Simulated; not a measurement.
# AlNi2: the cost of one run

Program: an electronic-structure code. Level of theory: DFT PBE, scalar-relativistic, plane waves, PAW. These are calculated values, not measurements.

## Step 1: The structure to begin with

Symmetry: P-3m1, No. 164, trigonal system. The conventional cell has a = 3.974 Å, b = 3.974 Å, c = 4.904 Å, α = 90.00°, β = 90.00°, γ = 120.00°. Al (site symmetry 3m) has 8 Ni at 2.37 to 2.48 Å as nearest neighbours. Ni (site symmetry 3m) has 5 Al at 2.37 to 2.48 Å and 3 Ni at 2.47 Å as nearest neighbours. Ni (site symmetry -3m) has 8 Ni at 2.45 to 2.47 Å and 6 Al at 2.75 Å as nearest neighbours. Around Ni (site symmetry -3m) lie 8 Ni at 2.45 to 2.77 Å and 6 Al at 2.48 Å.

Structure file:

```
Al Ni
1.0
     3.97400    0.00000    0.00000
    -1.98700    3.44159    0.00000
     0.00000    0.00000    4.90426
Al Ni
2 4
Direct
  0.33333 0.66667 0.18987
  0.66667 0.33333 0.81013
  0.33333 0.66667 0.68511
  0.66667 0.33333 0.31489
  0.00000 0.00000 0.50000
  0.00000 0.00000 0.00000
```

The structure comes from the Materials Project (structure only).

## Step 2: Reference: the cell as listed

Contents of input.yaml:

```yaml
crystal:
  lattice:
    - [3.9740030242, 0.0, 0.0]
    - [-1.9870015121, 3.4415875737, 0.0]
    - [0.0, 0.0, 4.90425882]
  atoms:
    - { symbol: Al, position: [0.33333333, 0.66666667, 0.18987406] }
    - { symbol: Al, position: [0.66666667, 0.33333333, 0.81012594] }
    - { symbol: Ni, position: [0.33333333, 0.66666667, 0.68511004], spin: 2.0 }
    - { symbol: Ni, position: [0.66666667, 0.33333333, 0.31488996], spin: 2.0 }
    - { symbol: Ni, position: [0.0, 0.0, 0.5], spin: 2.0 }
    - { symbol: Ni, position: [0.0, 0.0, 0.0], spin: 2.0 }
basis:
  ecutwfc: 420
kpoints:
  mp_grid: { grid: [12, 12, 8] }
hamiltonian:
  xc: pbe
scf:
  occupations: { method: gaussian, width: 0.1 }
output:
  forces: true
  stress: true
  eigenvalues: true
  populations: true
magnetization:
  spin_polarized: true
```

Started as:

```console
$ dft run input.yaml --threads 1 --pin off --max-ram 2560MiB --backend cpu --events-out ev --progress --plain --runs-dir out
```

Q: Estimate wall time and peak memory on 1 thread of an x86-64 CPU, shared host.

About 76 s, with a peak of 0.88 GiB.
